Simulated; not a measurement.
# CH5BN2Si: one molecule under many settings, part 2 of 2

Gaussian basis; the settings change from run to run.

### Step 8. MP2/cc-pVTZ-DK

Options: correlated electrons set to all, high accuracy.

The input, in.yaml:

```yaml
crystal:
  periodic: [false, false, false]
  atoms:
    - {symbol: Si, position_ang: [-1.050472, -1.278986, -0.532607]}
    - {symbol: B, position_ang: [0.488422, -0.209741, 0.199499]}
    - {symbol: N, position_ang: [0.897594, 0.060273, 1.577887]}
    - {symbol: C, position_ang: [1.065661, 1.206297, 0.982950]}
    - {symbol: N, position_ang: [1.244424, 0.949511, -0.382642]}
    - {symbol: H, position_ang: [-2.242497, -0.388219, -0.617582]}
    - {symbol: H, position_ang: [-0.747230, -1.767037, -1.905643]}
    - {symbol: H, position_ang: [-1.373840, -2.437160, 0.337646]}
    - {symbol: H, position_ang: [0.937386, 2.208832, 1.402740]}
    - {symbol: H, position_ang: [0.863651, 1.605031, -1.059347]}
basis:
  gaussian: {orbitals: cc-pVTZ-DK}
hamiltonian: {xc: {name: HF}}
correlation: {method: mp2, electrons: all}
accuracy: high
output: {forces: true}
```

Command:

```console
> dft run in.yaml --threads 2 --pin off --events-out ev --progress --plain --max-ram 4352MiB
```

The log of the run:

```text
Functional definition: HF
  name "HF"
  cite "Fock, Z. Phys. 61, 126 (1930) doi:10.1007/BF01340294"
  parent pbe
  exchange = exact_x
  correlation = 0
3988 factors; integrals over basis functions are off by at most 7.2e-9 eV
mean field evaluation 1: about -12621.9206 eV, gradient 4.0e1 eV
mean field evaluation 2: about -12622.2247 eV, gradient 4.0e1 eV
mean field evaluation 4: about -12626.3984 eV, gradient 4.6e0 eV
mean field evaluation 8: about -12626.4910 eV, gradient 4.5e-1 eV
mean field evaluation 16: about -12626.4932 eV, gradient 9.8e-7 eV
mean field -12626.49316104 eV, -464.0150651239 hartree, gradient 3.1e-8 eV, S^2 0.000000; 0 other end points of the search recorded, 0 dependent functions left out
reference -12626.49316104 eV, -464.0150651239 hartree; 22, 22 occupied and 202, 202 virtual orbitals, 3988 factors
second order -24.37090058 eV of doubles, -0.00000000 eV of singles
the calculation of the forces begins
Total energy: -12650.86406162 eV, -464.9106792009 hartree
Relativity: scalar
Atom 0 at    -1.050472    -1.278986    -0.532607 Å, force    -0.133249    -0.028229    -0.040484 eV/Å
Atom 1 at     0.488422    -0.209741     0.199499 Å, force    -0.120388     0.052049    -0.160894 eV/Å
Atom 2 at     0.897594     0.060273     1.577887 Å, force     0.033632    -0.422376     0.419415 eV/Å
Atom 3 at     1.065661     1.206297     0.982950 Å, force    -0.104438     0.610023     0.007909 eV/Å
Atom 4 at     1.244424     0.949511    -0.382642 Å, force     0.077615     0.022378    -0.273023 eV/Å
Atom 5 at    -2.242497    -0.388219    -0.617582 Å, force     0.175500    -0.128551     0.016573 eV/Å
Atom 6 at    -0.747230    -1.767037    -1.905643 Å, force    -0.022222     0.075630     0.210603 eV/Å
Atom 7 at    -1.373840    -2.437160     0.337646 Å, force     0.062090     0.171267    -0.124632 eV/Å
Atom 8 at     0.937386     2.208832     1.402740 Å, force     0.015541    -0.285789    -0.140260 eV/Å
Atom 9 at     0.863651     1.605031    -1.059347 Å, force     0.015918    -0.066402     0.084793 eV/Å
Dipole moment:    -0.101553     0.492886    -0.360648 e Å
```

It took 65 s on 2 threads of Arm Neoverse V1, shared host; peak memory 1.5 GiB.

Largest force 0.619 eV/Å, dipole 2.97 D.

### Step 9. wB97X-V/cc-pVTZ

Options: unrestricted orbitals, atoms shaken by 0.03 Å, the search for lower states set to off.

The input, in.yaml:

```yaml
crystal:
  periodic: [false, false, false]
  atoms:
    - {symbol: Si, position_ang: [-1.013582, -1.265231, -0.537012]}
    - {symbol: B, position_ang: [0.511244, -0.239052, 0.203292]}
    - {symbol: N, position_ang: [0.855040, 0.024146, 1.558483]}
    - {symbol: C, position_ang: [1.028301, 1.237116, 0.980181]}
    - {symbol: N, position_ang: [1.229467, 0.912003, -0.341724]}
    - {symbol: H, position_ang: [-2.206414, -0.357591, -0.674786]}
    - {symbol: H, position_ang: [-0.741346, -1.777607, -1.877952]}
    - {symbol: H, position_ang: [-1.372740, -2.444983, 0.351834]}
    - {symbol: H, position_ang: [0.880985, 2.188518, 1.397118]}
    - {symbol: H, position_ang: [0.828015, 1.598127, -1.063606]}
basis:
  gaussian: {orbitals: cc-pVTZ}
magnetization: {spin_polarized: true, initial_magnetization: 0}
hamiltonian: {xc: {name: wB97X-V}}
scf: {lower_state_search: off}
```

Same command.

The log of the run:

```text
Functional definition: wB97X-V
  name "wB97X-V"
  cite "Mardirossian & Head-Gordon, Phys. Chem. Chem. Phys. 16, 9904 (2014) doi:10.1039/C3CP54374A"
  cite "Becke, J. Chem. Phys. 107, 8554 (1997) doi:10.1063/1.475007"
  cite "Vydrov & Van Voorhis, J. Chem. Phys. 133, 244103 (2010) doi:10.1063/1.3521275"
  parameter omega = 0.3/bohr
  parameter cx = 0.167
  parameter cx1 = 0.603
  parameter cx2 = 1.194
  parameter css0 = 0.556
  parameter css1 = -0.257
  parameter cos0 = 1.219
  parameter cos1 = -1.850
  parameter b = 6.0
  parameter c = 0.01
  exchange = spin_sum(e_x_unif_sr(omega)*poly(b97_u_x, 1 - cx, cx1, cx2)) + cx*exact_x_sr(omega) + exact_x_lr(omega)
  correlation = spin_sum(e_c_pw_same_spin*poly(b97_u_same, css0, css1))
      + integral(e_c_pw_opposite_spin*poly(b97_u_opposite, cos0, cos1)) + vv10(b, c)
these checks for a lower state are left out or cut short: stability, starts, cluster_reference, orbital_swaps, neighbouring_geometries, increment
1310 factors; their error is unknown
289 factors; integrals over basis functions are off by at most 1.3e-5 eV
mean field evaluation 1: about -12644.7583 eV, gradient 3.7e1 eV
mean field evaluation 2: about -12644.9595 eV, gradient 3.7e1 eV
mean field evaluation 4: about -12650.2167 eV, gradient 2.7e0 eV
mean field evaluation 8: about -12650.2504 eV, gradient 5.7e-2 eV
mean field evaluation 16: about -12650.2532 eV, gradient 1.2e-4 eV
mean field -12650.25318538 eV, -464.8882299131 hartree, gradient 7.0e-6 eV, S^2 0.000000; 0 other end points of the search recorded, 0 dependent functions left out
reference -12650.25318328 eV, -464.8882298358 hartree; 22, 22 occupied and 202, 202 virtual orbitals, 1310 factors
Total energy: -12650.25318328 eV, -464.8882298358 hartree
Checks for a lower state left out: stability, starts, cluster_reference, orbital_swaps, neighbouring_geometries, increment
```

Run time: 16 s. Hardware: 2 threads of Arm Neoverse V1, shared host; peak memory 0.75 GiB.

⟨S²⟩ 0.000.

### Step 10. r2SCAN50/pcseg-2

This run has D3(BJ) dispersion, relativity set to none.

The input, in.yaml:

```yaml
crystal:
  periodic: [false, false, false]
  atoms:
    - {symbol: Si, position_ang: [-1.050472, -1.278986, -0.532607]}
    - {symbol: B, position_ang: [0.488422, -0.209741, 0.199499]}
    - {symbol: N, position_ang: [0.897594, 0.060273, 1.577887]}
    - {symbol: C, position_ang: [1.065661, 1.206297, 0.982950]}
    - {symbol: N, position_ang: [1.244424, 0.949511, -0.382642]}
    - {symbol: H, position_ang: [-2.242497, -0.388219, -0.617582]}
    - {symbol: H, position_ang: [-0.747230, -1.767037, -1.905643]}
    - {symbol: H, position_ang: [-1.373840, -2.437160, 0.337646]}
    - {symbol: H, position_ang: [0.937386, 2.208832, 1.402740]}
    - {symbol: H, position_ang: [0.863651, 1.605031, -1.059347]}
basis:
  gaussian: {orbitals: pcseg-2}
hamiltonian: {xc: {name: r2SCAN50}, dispersion: d3bj, pseudopotentials: {relativity: none}}
output: {forces: true}
```

Launched as before.

The log of the run:

```text
Warning: the engine holds no damping parameters fitted to this dispersion correction and functional, so the run takes those fitted to r2scan50 beside the three-body term, which d3bj leaves out (hamiltonian.dispersion, under Limitations)
Functional definition: r2SCAN50
  name "r2SCAN50"
  cite "Bursch, Neugebauer, Ehlert & Grimme, J. Chem. Phys. 156, 134105 (2022) doi:10.1063/5.0086040"
  cite "Furness, Kaplan, Ning, Perdew & Sun, J. Phys. Chem. Lett. 11, 8208 (2020) doi:10.1021/acs.jpclett.0c02405"
  cite "Furness, Kaplan, Ning, Perdew & Sun, J. Phys. Chem. Lett. 11, 9248 (2020) doi:10.1021/acs.jpclett.0c03077"
  parent r2scan
  parameter a = 0.5
  parameter k0 = 0.174
  parameter k1 = 0.065
  parameter a1 = 4.9479
  exchange = (1 - a)*r2scan_x(k0 = k0, k1 = k1, a1 = a1) + a*exact_x
  correlation = r2scan_c
1285 factors; their error is unknown
mean field evaluation 1: about -12642.9791 eV, gradient 5.0e1 eV
mean field evaluation 2: about -12643.0808 eV, gradient 5.0e1 eV
mean field evaluation 4: about -12648.2605 eV, gradient 4.0e0 eV
mean field evaluation 8: about -12648.2920 eV, gradient 6.8e-2 eV
mean field evaluation 16: about -12648.3906 eV, gradient 2.4e-4 eV
mean field -12648.39061097 eV, -464.8197815662 hartree, gradient 2.8e-5 eV, S^2 0.000000; 0 other end points of the search recorded, 0 dependent functions left out
the calculation of the forces begins
reference -12648.39062174 eV, -464.8197819618 hartree; 22, 22 occupied and 202, 202 virtual orbitals, 1285 factors
Total energy: -12648.46441499 eV, -464.8224938137 hartree
Atom 0 at    -1.050472    -1.278986    -0.532607 Å, force    -0.141817    -0.118045    -0.082926 eV/Å
Atom 1 at     0.488422    -0.209741     0.199499 Å, force     0.238091     0.246351     0.225194 eV/Å
Atom 2 at     0.897594     0.060273     1.577887 Å, force    -0.036847     0.797662    -0.926780 eV/Å
Atom 3 at     1.065661     1.206297     0.982950 Å, force    -0.076095    -0.470536     0.118182 eV/Å
Atom 4 at     1.244424     0.949511    -0.382642 Å, force    -0.471372     0.141298     0.313164 eV/Å
Atom 5 at    -2.242497    -0.388219    -0.617582 Å, force     0.198678    -0.129935     0.021073 eV/Å
Atom 6 at    -0.747230    -1.767037    -1.905643 Å, force    -0.043796     0.077858     0.222149 eV/Å
Atom 7 at    -1.373840    -2.437160     0.337646 Å, force     0.056432     0.188696    -0.139356 eV/Å
Atom 8 at     0.937386     2.208832     1.402740 Å, force     0.084076    -0.377174    -0.139189 eV/Å
Atom 9 at     0.863651     1.605031    -1.059347 Å, force     0.192651    -0.356175     0.388489 eV/Å
Dipole moment:    -0.130235     0.511577    -0.378097 e Å
```

It took 10 s on 2 threads of Arm Neoverse V1, shared host; peak memory 0.57 GiB.

Largest force 1.223 eV/Å, dipole 3.12 D.

### Step 11. All runs side by side

| level | charge | multiplicity | geometry | functions | energy (eV) | time |
| --- | --- | --- | --- | --- | --- | --- |
| wB97/def2-SVP | 0 | 1 | shaken | 99 | -12642.433 | 3.7 s |
| r2SCAN0/def2-TZVP | 0 | 1 | relaxed | 191 | -12649.091 | 8 s |
| rPW86-PBE/def2-TZVPP | 0 | 1 | relaxed | 236 | -12671.989 | 7.5 s |
| revPBE/def2-TZVP | 0 | 1 | shaken | 191 | -12643.785 | 3.5 s |
| wPBEh/STO-3G | -1 | 2 | scaled, point charge | 34 | -12474.404 | 3.3 s |
| HSE06/cc-pVTZ-DK | 0 | 1 | relaxed | 224 | -12662.659 | 33 s |
| MP2/cc-pVTZ-DK | 0 | 1 | relaxed | 224 | -12650.864 | 65 s |
| wB97X-V/cc-pVTZ | 0 | 1 | shaken | 224 | -12650.253 | 16 s |
| r2SCAN50/pcseg-2 | 0 | 1 | relaxed | 224 | -12648.464 | 10 s |

### Step 12. Summary of results

What follows sums up all 2 parts.

| quantity | value |
| --- | --- |
| runs | 9 |
| quickest | wPBEh/STO-3G, 3.3 s |
| slowest | MP2/cc-pVTZ-DK, 65 s |
| spread of total energies, same state and geometry | 23.5 eV |
| dipole, same state and geometry | 2.94 to 3.12 D |

MP2/cc-pVTZ-DK took 20 times as long as wPBEh/STO-3G. The jobs differ in tasks and options as well as level. The totals spread over 24 eV; they can't be compared across methods or bases. Some of these runs are scalar-relativistic and others not, which shifts the totals of all-electron atoms past neon by eV; core potentials, where a basis has them, take the core out of the total altogether. At that geometry and state the dipole changes by 6 % between the lowest and highest value.
